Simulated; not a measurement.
# Sr3Sn13Ir4: from the listed structure to its properties, part 2 of 3

This session takes Sr3Sn13Ir4 and sets out to find the equilibrium cell and compute bands, density of states and charges.

DFT LDA, scalar-relativistic, plane waves, PAW.

## 3. Full relaxation

Edit input.yaml of step 2 so:

```diff
@@ -49,3 +49,3 @@
 kpoints:
-  mp_grid: { grid: [2, 2, 2] }
+  mp_grid: { grid: [4, 4, 4] }
 hamiltonian:
@@ -58 +58,10 @@
   eigenvalues: true
+  write_density: true
+  write_potential: true
+  elf: true
+  volumetric_format: npy
+relax:
+  adjacent_minimum: "off"
+  f_tol: 0.005
+  max_steps: 80
+  cell: { stress_tol: 0.05 }
```

On the command line:

```sh
$ dft run input.yaml --threads 8 --pin off --max-ram 22528MiB --backend cpu --events-out ev --progress --plain --runs-dir out
```

Output:

```text
Warning: RAYON_NUM_THREADS=8 ignored (pool sized by the plan → 8); use --threads N
Engine: dft, aarch64-unknown-linux-gnu
Pseudopotentials: kind: paw
Pseudopotential: Sr, paw, valence charge 10, recommended cutoff 420 eV (normal), Sr.paw
Pseudopotential: Sn, paw, valence charge 14, recommended cutoff 420 eV (normal), Sn.paw
Pseudopotential: Ir, paw, valence charge 17, recommended cutoff 420 eV (normal), Ir.paw
Functional definition: SPW92
  exchange = slater_x
  correlation = pw_c
Crystal: 40 atoms, lattice volume = 964.464 Å³
Basis set: ecut = 420 eV, 18853 PW (Γ)
Bands: 336, of which v1, the nominal top of the filled ones, is band 280 counted from 1 (279 counted from 0)
Symmetry: 48 space group operations
Space group: Pm-3n (ITA 223), of the structure as read, at distance tolerance 9.9e-5 Å
k-points: 10 of 64
Non-local potential: Sr, projectors of the file, l = 0: 3, l = 1: 2, l = 2: 2
Non-local potential: Sn, projectors of the file, l = 0: 2, l = 1: 2, l = 2: 2, l = 3: 2
Non-local potential: Ir, projectors of the file, l = 0: 3, l = 1: 2, l = 2: 2, l = 3: 1
PAW form: soft (Blöchl's): semilocal exchange-correlation on the pseudo side does not see the compensation charge
PAW frozen core: Sr, regenerated for the run's functional, and the local potential with it (the file was generated under x = pbe(κ = 0.804, μ = 0.2195149727645171), c = pbe(β = 0.06672455060314922))
PAW frozen core: Sn, regenerated for the run's functional, and the local potential with it (the file was generated under x = pbe(κ = 0.804, μ = 0.2195149727645171), c = pbe(β = 0.06672455060314922))
PAW frozen core: Ir, regenerated for the run's functional, and the local potential with it (the file was generated under x = pbe(κ = 0.804, μ = 0.2195149727645171), c = pbe(β = 0.06672455060314922))
PAW one-centre angular grid: Sr, 110 points (default); XC on 64 Gauss nodes
PAW one-centre angular grid: Sn, 590 points (default); XC on 64 Gauss nodes
PAW one-centre angular grid: Ir, 590 points (default); XC on 64 Gauss nodes
Initial density: superposition of atomic densities (neutral atoms: chi_scale 0, normalization atom), corrected by the library's trained network
Initial wavefunctions: pseudopotential atomic-orbital guess
Functional: x = slater, c = lda
SCF iter   1: F=—  HF=-266860.421930 eV  |F-HF|=—  |Δ(HF+E_count)|=         —  Δρ=7.32e-3  dr2=3.73e-1  ethr=1.77e-3  ⟨swp⟩=8.5  Hψ=14796  notcnv=0  defer=116
preconditioner: auto → Kerker (q_TF=auto, 2.492 Å⁻¹)  [metal: Δε(μ)=0.010 eV  Ē_g=16.888 eV  σ=0.100 eV  W_gap=0.05  n_scr=250 (ndim 8)  ℏωp=26.3 eV  f_vac=0.000  D(μ)=19.64/eV (n_scr^D=122)]
SCF iter   2: F=—  HF=-266860.358388 eV  |F-HF|=—  |Δ(HF+E_count)|=   6.35e-2  Δρ=3.68e-3  dr2=1.35e-1  ethr=6.65e-5  ⟨swp⟩=2.6  Hψ=6314  notcnv=0  defer=131
SCF iter   3: F=—  HF=-266860.327879 eV  |F-HF|=—  |Δ(HF+E_count)|=   3.05e-2  Δρ=8.43e-4  dr2=2.02e-2  ethr=2.41e-5  ⟨swp⟩=2.1  Hψ=3722  notcnv=0  defer=131
SCF iter   4: F=—  HF=-266860.323252 eV  |F-HF|=—  |Δ(HF+E_count)|=   4.63e-3  Δρ=2.53e-4  dr2=1.34e-3  ethr=3.61e-6  ⟨swp⟩=2.0  Hψ=3835  notcnv=0  defer=131
SCF iter   5: F=—  HF=-266860.322850 eV  |F-HF|=—  |Δ(HF+E_count)|=   4.02e-4  Δρ=5.75e-5  dr2=9.53e-5  ethr=2.39e-7  ⟨swp⟩=2.0  Hψ=3844  notcnv=0  defer=131
SCF iter   6: F=—  HF=-266860.323557 eV  |F-HF|=—  |Δ(HF+E_count)|=   7.08e-4  Δρ=2.19e-5  dr2=1.08e-5  ethr=1.70e-8  ⟨swp⟩=2.0  Hψ=4181  notcnv=0  defer=133
SCF iter   7: F=—  HF=-266860.323554 eV  |F-HF|=—  |Δ(HF+E_count)|=   3.25e-6  Δρ=6.06e-6  dr2=7.01e-7  ethr=1.94e-9  ⟨swp⟩=2.0  Hψ=5306  notcnv=0  defer=133
SCF iter   8: F=-266860.323554 eV  HF=-266860.323554 eV  |F-HF|=2.93e-8  |Δ(HF+E_count)|=   1.59e-7  Δρ=1.88e-6  dr2=4.19e-8  ethr=1.79e-11  ⟨swp⟩=17.6  Hψ=28570  notcnv=0
SCF 1 converged in 8 iterations: F = -266860.323554 eV  dr2 = 4.19e-8
relax step   1: F+E_penalty+E_count = -266860.32355391 eV  Δ(F+E_penalty+E_count) = +0.000e0 eV  max|allowed force component| = 7.621e-2 eV/Å  Δτ_max = 0.0000 Å  P = -4.251 GPa  Ω = 964.464 Å³  (8 SCF iters, dr2 threshold 1.00e-7 eV, accepted)
[... 14 lines left out ...]
relax step   2: F+E_penalty+E_count = -266859.99631012 eV  Δ(F+E_penalty+E_count) = +3.272e-1 eV  max|allowed force component| = 1.127e-1 eV/Å  Δτ_max = 0.0355 Å  P = +6.655 GPa  Ω = 862.055 Å³  energy of the carried Pulay correction = +2.756e-2 eV  (7 SCF iters, dr2 threshold 4.00e-6 eV, rejected (line search))
[... 15 lines left out ...]
relax step   3: F+E_penalty+E_count = -266860.99892195 eV  Δ(F+E_penalty+E_count) = -6.754e-1 eV  max|allowed force component| = 8.000e-3 eV/Å  Δτ_max = 0.0220 Å  P = -0.567 GPa  Ω = 921.182 Å³  energy of the carried Pulay correction = +1.128e-2 eV  (10 SCF iters, accepted)
[... 12 lines left out ...]
relax step   4: F+E_penalty+E_count = -266861.00999213 eV  Δ(F+E_penalty+E_count) = -1.107e-2 eV  max|allowed force component| = 6.907e-3 eV/Å  Δτ_max = 0.0008 Å  P = -0.022 GPa  Ω = 915.946 Å³  energy of the carried Pulay correction = +1.268e-2 eV  (6 SCF iters, dr2 threshold 8.03e-7 eV, accepted)
[... 10 lines left out ...]
relax step   5: F+E_penalty+E_count = -266861.01026918 eV  Δ(F+E_penalty+E_count) = -2.770e-4 eV  max|allowed force component| = 1.609e-3 eV/Å  Δτ_max = 0.0018 Å  P = -0.000 GPa  Ω = 915.504 Å³  energy of the carried Pulay correction = +1.280e-2 eV  (6 SCF iters, dr2 threshold 2.98e-9 eV, accepted)
[... 10 lines left out ...]
relax step   6: F+E_penalty+E_count = -266860.99679868 eV  Δ(F+E_penalty+E_count) = +1.347e-2 eV  max|allowed force component| = 1.363e-3 eV/Å  Δτ_max = 0.0000 Å  P = +0.004 GPa  Ω = 915.504 Å³  stress off target by 4.15e-3 GPa  SCF on the basis re-selected at this cell (its energy is not comparable with the rows above)  (6 SCF iters)
basis re-selected at this cell: Δ(F+E_penalty+E_count) = +1.347e-2 eV, ΔP = +0.004 GPa vs the last step (what re-selecting the basis moved, of the pressure what is left beyond the Pulay correction that the steps carried, after the strain that the cell walked since its last selection, with what the two solves' SCF thresholds leave and, on support functions, any second-order correction that the steps lacked; it is no measure of the basis error at this ecutwfc). This SCF's stress stands 4.15e-3 GPa from its target on what of the cell is left free (relax.cell.stress_tol is 5.00e-2 GPa) and its largest allowed force component is 1.36e-3 eV/Å (relax.f_tol is 5.00e-3 eV/Å): within both
SCF converged after 6 iterations
Free energy (F): -266860.996799 eV
Harris-Foulkes:  -266860.996799 eV  (|F-HF|=1.75e-10)
Internal energy: -266860.896924 eV  (E = F + TS)
E sigma→0 (E₀):  -266860.946861 eV
Entropy (-TS):   -0.099874 eV (-2.497 meV/atom)
Fermi energy:    13.255249 eV
--- Per-component energies (eV) ---
  E_band       = -3702.900953
  E_kinetic    = 11422.723254
  E_local      = -39933.838296  (includes V_loc(G=0)·N_el)
  E_nonlocal   = 1157.534264
  E_hartree    = 20538.068820
  E_xc         = -13041.262905
  E_vxc        = -5970.098260  (∫ρ·V_xc dr)
  E_paw        = -191110.686084  (= ΣΔE_a)
  E_vpaw       = -11455.360254  (= ΣTr[D̂ρ^β])
  E_aug_tail   = 0.000423  (compensation charges beyond the density's cutoff)
  E_ewald      = -55909.541383
  E_core_change = 16.104984  (= ΣΔE_core)
  E_smearing   = -0.099874  (= −TS)
  E_closure    = -0.000000  (closes the sum)
  Σ components = -266860.996799   (vs F -266860.996799, Δ=0.00e0)
--- Forces (eV/Å), atoms counted from 1 ---
  atom   1  Sr     0.00000000     0.00000000     0.00000000
  atom   2  Sr    -0.00000000    -0.00000000     0.00000000
  atom   3  Sr    -0.00000000    -0.00000000    -0.00000000
  atom   4  Sr    -0.00000000    -0.00000000    -0.00000000
  atom   5  Sr     0.00000000     0.00000000    -0.00000000
  atom   6  Sr     0.00000000     0.00000000     0.00000000
  atom   7  Sn    -0.00000000    -0.00000000     0.00000000
  atom   8  Sn    -0.00000000    -0.00000000     0.00000000
  atom   9  Sn     0.00136260     0.00101458     0.00000000
  atom  10  Sn    -0.00101458     0.00000000     0.00136260
  atom  11  Sn    -0.00000000    -0.00136260    -0.00101458
  atom  12  Sn    -0.00136260    -0.00101458    -0.00000000
  atom  13  Sn     0.00101458    -0.00000000    -0.00136260
  atom  14  Sn     0.00000000     0.00136260     0.00101458
  atom  15  Sn     0.00136260    -0.00101458     0.00000000
  atom  16  Sn    -0.00101458    -0.00000000    -0.00136260
  atom  17  Sn    -0.00136260     0.00101458    -0.00000000
  atom  18  Sn     0.00101458     0.00000000     0.00136260
  atom  19  Sn    -0.00000000     0.00136260    -0.00101458
  atom  20  Sn     0.00000000    -0.00136260     0.00101458
  atom  21  Sn     0.00136260    -0.00000000     0.00101458
  atom  22  Sn    -0.00101458     0.00136260    -0.00000000
  atom  23  Sn     0.00000000    -0.00101458    -0.00136260
  atom  24  Sn    -0.00136260     0.00000000    -0.00101458
  atom  25  Sn     0.00101458    -0.00136260     0.00000000
  atom  26  Sn    -0.00000000     0.00101458     0.00136260
  atom  27  Sn     0.00136260    -0.00000000    -0.00101458
  atom  28  Sn    -0.00101458    -0.00136260    -0.00000000
  atom  29  Sn    -0.00136260     0.00000000     0.00101458
  atom  30  Sn     0.00101458     0.00136260     0.00000000
  atom  31  Sn     0.00000000    -0.00101458     0.00136260
  atom  32  Sn     0.00000000     0.00101458    -0.00136260
  atom  33  Ir    -0.00000000    -0.00000000     0.00000000
  atom  34  Ir    -0.00000000     0.00000000    -0.00000000
  atom  35  Ir     0.00000000     0.00000000    -0.00000000
  atom  36  Ir    -0.00000000     0.00000000     0.00000000
  atom  37  Ir     0.00000000     0.00000000     0.00000000
  atom  38  Ir    -0.00000000    -0.00000000    -0.00000000
  atom  39  Ir    -0.00000000    -0.00000000    -0.00000000
  atom  40  Ir     0.00000000     0.00000000     0.00000000
  max |Σ_I F_I| component: 2.58e-17 eV/Å
--- Stress (GPa, compression-positive) ---
        0.004152       0.000000       0.000000
        0.000000       0.004152       0.000000
        0.000000       0.000000       0.004152
  P = ⅓ Tr σ = 0.0042 GPa (0.042 kbar)
--- Band table (eV; the first three rows and the last of 10) ---
  k-point 0: bands = ["-78.5699", "-78.5698", "-78.5698", "-78.5698", "-78.5698", "-78.5698", "-78.5698", "-78.5698", "-35.5091", "-35.5087", "-35.5087", "-35.5087", "-35.5083", "-35.5083", "-35.5083", "-35.5079", "-35.3837", "-35.3837", "-35.3834", "-35.3834", "-35.3834", "-35.3832", "-35.3832", "-35.3832", "-35.3831", "-35.3831", "-35.3831", "-35.3829", "-35.3829", "-35.3829", "-35.3826", "-35.3826", "-21.6782", "-21.6778", "-21.6778", "-21.6769", "-21.6769", "-21.6769", "-8.1598", "-8.1598", "-8.1360", "-8.1308", "-8.1308", "-8.1279", "-8.1203", "-8.1203", "-8.1178", "-8.1178", "-8.1178", "-8.1069", "-8.1069", "-8.1069", "-8.0926", "-8.0920", "-8.0920", "-8.0920", "-8.0878", "-8.0878", "-8.0820", "-8.0820", "-8.0820", "-8.0766", "-8.0766", "-8.0766", "-8.0646", "-8.0646", "-8.0646", "-8.0443", "-8.0443", "-8.0443", "-8.0420", "-8.0388", "-8.0388", "-8.0388", "-8.0313", "-7.9991", "-7.9991", "-7.9991", "-7.9983", "-7.9983", "-7.9983", "-7.9976", "-7.9976", "-7.9957", "-7.9957", "-7.9957", "-7.9848", "-7.9848", "-7.9830", "-7.9830", "-7.9830", "-7.9780", "-7.9780", "-7.9780", "-7.9761", "-7.9761", "-7.9761", "-7.9748", "-7.9748", "-7.9616", "-7.9616", "-7.9616", "-7.9581", "-7.9581", "-7.9581", "-7.9549", "-7.9545", "-7.9530", "-7.9530", "-7.9530", "-7.9526", "-7.9526", "-7.9526", "-7.9482", "-7.9482", "-7.9482", "-7.9475", "-7.9475", "-7.9475", "-7.9409", "-7.9409", "-7.9345", "-7.9345", "-7.9345", "-7.9276", "-7.9276", "-7.9276", "-7.9224", "-7.9224", "-7.9210", "-7.9210", "-7.9195", "-7.9195", "-7.9195", "-7.9152", "-7.9152", "-7.9152", "-7.9135", "-7.9109", "-7.9109", "-7.9109", "-7.9002", "-7.8911", "-7.8911", "-7.8903", "-7.8903", "-7.8903", "-7.8893", "-7.8893", "-7.8893", "-7.8739", "-7.8739", "-7.8739", "-7.8545", "-7.8545", "-7.8545", "-7.8461", "-7.8461", "-7.8418", "-7.8418", "-7.8418", "-7.8348", "-7.8300", "-7.8300", "-7.8300", "-7.8285", "-7.8285", "-7.8285", "-3.9192", "-3.9192", "-3.9049", "-3.8481", "-3.8481", "-3.8481", "-3.8440", "-3.8440", "-3.8440", "-3.8227", "-3.8227", "-3.8227", "-3.8155", "-3.8155", "-3.8155", "-3.8079", "-3.8079", "-3.8079", "2.1088", "3.3075", "3.7017", "3.7017", "3.7017", "4.3189", "4.3189", "4.7818", "4.7818", "4.7818", "5.3651", "5.3651", "5.3651", "5.3825", "5.3825", "5.3825", "5.5281", "5.5281", "5.6561", "6.6579", "6.6579", "6.6579", "7.1255", "7.1255", "7.1255", "7.4297", "7.7503", "8.5830", "8.5830", "8.5830", "8.6162", "8.6162", "9.3497", "9.3497", "9.3497", "9.3850", "9.3850", "9.3850", "9.5078", "9.5078", "9.5078", "9.6709", "9.6709", "9.6709", "9.7611", "9.7611", "9.7611", "9.7958", "9.8673", "9.8673", "10.2235", "10.2235", "10.2235", "10.4727", "10.4727", "10.4727", "10.4790", "10.4833", "10.4833", "10.4833", "10.4961", "10.4961", "10.4961", "10.5471", "10.5471", "10.7924", "10.8170", "10.8170", "11.4717", "11.4927", "11.4927", "11.4982", "11.4982", "11.4982", "11.6190", "11.6190", "11.6190", "11.8365", "11.8365", "12.0477", "12.0477", "12.0477", "12.2108", "12.2108", "12.2108", "12.5799", "12.5799", "12.5799", "12.6346", "12.6346", "12.6346", "12.7019", "12.7019", "12.8026", "12.8584", "12.9213", "12.9213", "12.9213", "13.6295", "13.6295", "14.5428", "14.5428", "14.5428", "15.0356", "15.0356", "15.0356", "15.2636", "15.2636", "15.2636", "15.3138", "15.3138", "15.3138", "15.6036", "15.6036", "15.6516", "15.7441", "15.7441", "15.7441", "16.0768", "16.0768", "16.0768", "16.2362", "16.2362", "16.2362", "16.4539", "16.4539", "16.4539", "16.6710", "16.6710", "16.6710", "16.7835", "17.3619", "17.3619", "17.3619", "17.4570", "17.4570", "17.5749", "17.5749", "17.5749", "17.7685", "18.0516", "18.0516", "18.0516", "18.1980", "18.1980", "18.1980", "18.4500", "18.4500", "18.4500", "18.4743"]
[... 3 lines left out ...]
--- Relaxed structure (5 steps of the walk, 4 accepted, 1 SCFs on fresh bases) ---
  F+E_penalty+E_count = -266860.99679868 eV   max|allowed force component| = 1.363e-3 eV/Å   (the final SCF, on the basis selected at the relaxed cell)
  cell:  # Å, volume = 915.5044 Å³
    - [9.710020639496365, 3.530871564709932e-34, -9.629649721936178e-34]
    - [-6.098778157226247e-34, 9.710020639496365, 0.0]
    - [-1.0271626370065257e-33, 0.0, 9.710020639496365]
  atoms:
    - { symbol: Sr, position: [-1.042489810825249e-20, 0.5, 0.25] }
    - { symbol: Sr, position: [0.5, 0.75, -5.7108364683321075e-37] }
    - { symbol: Sr, position: [0.25, 3.182337317256016e-20, 0.5] }
    - { symbol: Sr, position: [-1.042489810825249e-20, 0.5, 0.75] }
    - { symbol: Sr, position: [0.5, 0.25, -2.3985513166995023e-36] }
    - { symbol: Sr, position: [0.75, 3.182337317256017e-20, 0.5] }
    - { symbol: Sn, position: [-1.0424898108252428e-20, 3.1823373172560153e-20, -1.3706007523997125e-36] }
    - { symbol: Sn, position: [0.5, 0.5, 0.5] }
    - { symbol: Sn, position: [0.1522144981840503, 0.69851185471365, 2.2843345873328377e-37] }
    - { symbol: Sn, position: [0.30148814528634993, 3.1823373172560153e-20, 0.1522144981840503] }
    - { symbol: Sn, position: [-1.042489810825244e-20, 0.8477855018159498, 0.30148814528634993] }
    - { symbol: Sn, position: [0.8477855018159498, 0.30148814528634993, -6.281920115165372e-36] }
    - { symbol: Sn, position: [0.69851185471365, 3.1823373172560195e-20, 0.8477855018159498] }
    - { symbol: Sn, position: [-1.0424898108252407e-20, 0.1522144981840503, 0.69851185471365] }
    - { symbol: Sn, position: [0.1522144981840503, 0.30148814528634993, -5.330114037110017e-37] }
    - { symbol: Sn, position: [0.30148814528634993, 3.1823373172560153e-20, 0.8477855018159498] }
    - { symbol: Sn, position: [0.8477855018159498, 0.69851185471365, 2.7031292616771854e-36] }
    - { symbol: Sn, position: [0.69851185471365, 3.182337317256019e-20, 0.1522144981840503] }
    - { symbol: Sn, position: [-1.0424898108252398e-20, 0.1522144981840503, 0.30148814528634993] }
    - { symbol: Sn, position: [-1.0424898108252475e-20, 0.8477855018159498, 0.69851185471365] }
    - { symbol: Sn, position: [0.6522144981840502, 0.5, 0.19851185471365004] }
    - { symbol: Sn, position: [0.80148814528635, 0.6522144981840502, 0.5] }
    - { symbol: Sn, position: [0.5, 0.80148814528635, 0.34778550181594964] }
    - { symbol: Sn, position: [0.34778550181594964, 0.5, 0.80148814528635] }
    - { symbol: Sn, position: [0.19851185471365004, 0.34778550181594964, 0.5] }
    - { symbol: Sn, position: [0.5, 0.19851185471365004, 0.6522144981840502] }
    - { symbol: Sn, position: [0.6522144981840502, 0.5, 0.80148814528635] }
    - { symbol: Sn, position: [0.80148814528635, 0.34778550181594964, 0.5] }
    - { symbol: Sn, position: [0.34778550181594964, 0.5, 0.19851185471365004] }
    - { symbol: Sn, position: [0.19851185471365004, 0.6522144981840502, 0.5] }
    - { symbol: Sn, position: [0.5, 0.80148814528635, 0.6522144981840502] }
    - { symbol: Sn, position: [0.5, 0.19851185471365004, 0.34778550181594964] }
    - { symbol: Ir, position: [0.25, 0.75, 0.25] }
    - { symbol: Ir, position: [0.75, 0.25, 0.75] }
    - { symbol: Ir, position: [0.25, 0.25, 0.75] }
    - { symbol: Ir, position: [0.75, 0.75, 0.25] }
    - { symbol: Ir, position: [0.75, 0.25, 0.25] }
    - { symbol: Ir, position: [0.25, 0.75, 0.75] }
    - { symbol: Ir, position: [0.75, 0.75, 0.75] }
    - { symbol: Ir, position: [0.25, 0.25, 0.25] }
```

It took 5 min on 8 threads of Arm Neoverse V2, shared host; peak memory 11 GiB.

Step by step:

```
step  energy from step 1 (eV/cell)  largest force component (eV/Å)  pressure (GPa)  volume (Å³)
   1                        0.0000                          0.0762           -4.25       964.46
   2                        0.3272                          0.1127            6.65       862.05
   3                       -0.6754                          0.0080           -0.57       921.18
   4                       -0.6864                          0.0069           -0.02       915.95
   5                       -0.6867                          0.0016            0.00       915.50
   6                       -0.6732                          0.0014            0.00       915.50
```

Step 1 is the start. Step 6 repeats the geometry before it on a plane-wave basis chosen anew for that cell, so its energy need not be comparable with the rows above. Step 2 was tried and not accepted.

|  | before | after | change |
| --- | --- | --- | --- |
| a (Å) | 9.880 | 9.710 | -1.7 % |
| b (Å) | 9.880 | 9.710 | -1.7 % |
| c (Å) | 9.880 | 9.710 | -1.7 % |
| volume (Å³/atom) | 24.11 | 22.89 | -5.1 % |
| shortest distance (Å) | 2.696 | 2.654 | -1.5 % |
| space group (0.01 Å) | Pm-3n | Pm-3n | same |

Forces and stress were held to the start's 48 operations: a distortion of lower symmetry was not tested.

Density in a lattice plane of the grid's cell (edges 9.71 and 9.71 Å, at 0.000 of the third edge), which holds Sr and Sn.

Ten even steps from '0' (0.06 e/Å³) to '9' (16.53 e/Å³):
```
310000000000000000000001
000000122000000022100000
000000386100000168300000
000000132000000023100000
000000000000000000000000
000000000000000000000000
000000000000000000000000
000000000000000000000000
000001110000000001110000
000001010000000001010000
000001110000000001110000
000000000000000000000000
000000000000000000000000
000000000000000000000000
000000000000000000000000
000000132000000023100000
000000386100000168300000
000000122000000022100000
310000000000000000000001
940000000000000000000004
```
Columns run along the first of these edges and rows up along the second, over one cell in 24 and 20 even steps from the bottom left corner. Atoms in the plane (fractional): Sr at (0.25, 0.50), Sr at (0.75, 0.50), Sn at (1.00, 1.00), Sn at (0.30, 0.15), Sn at (0.70, 0.85), Sn at (0.30, 0.85), Sn at (0.70, 0.15).

ELF in the same plane.

Ten even steps from ' ' (0.00) to '@' (0.85):
```
  ::======------==++++==::==++++==------======::
======------::  ..--====--====--..  ::------====
====--::::--      ::--==--==--::      --::::--==
==--::..::--::  ..------::------..  ::--::..::--
++==::..::------------::::::------------::..::==
**++==....::------::::::::::::::------::....==++
****==..          ..::------::..          ..==**
**++--  ::**##**::  ..------..  ::**##**::  --++
----....@@@@%%@@%%..  ::::::  ..%%@@%%@@@@....--
::..  --@@##  **@@--  ..::..  --@@**  ##@@--  ..
----....@@@@%%@@%%..  ::::::  ..%%@@%%@@@@....--
**++--  ::**##**::  ..------..  ::**##**::  --++
****==..          ..::------::..          ..==**
**++==....::------::::::::::::::------::....==++
++==::..::------------::::::------------::..::==
==--::..::--::  ..------::------..  ::--::..::--
====--::::--      ::--==--==--::      --::::--==
======------::  ..--====--====--..  ::------====
  ::======------==++++==::==++++==------======::
    --======++******++--::--++******++======--  
```
Columns run along the first of these edges and rows up along the second, over one cell in 24 and 20 even steps from the bottom left corner. Atoms in the plane (fractional): Sr at (0.25, 0.50), Sr at (0.75, 0.50), Sn at (1.00, 1.00), Sn at (0.30, 0.15), Sn at (0.70, 0.85), Sn at (0.30, 0.85), Sn at (0.70, 0.15).

Both are smooth fields of the valence electrons: close to the nuclei they are not physical.

The highest ELF values outside the cores: 0.58 between the atoms, 1.6 Å from Sn; 0.58 on the Sn–Sn line, 1.5 Å from Sn.

(Part 2 of 3 ends here.)
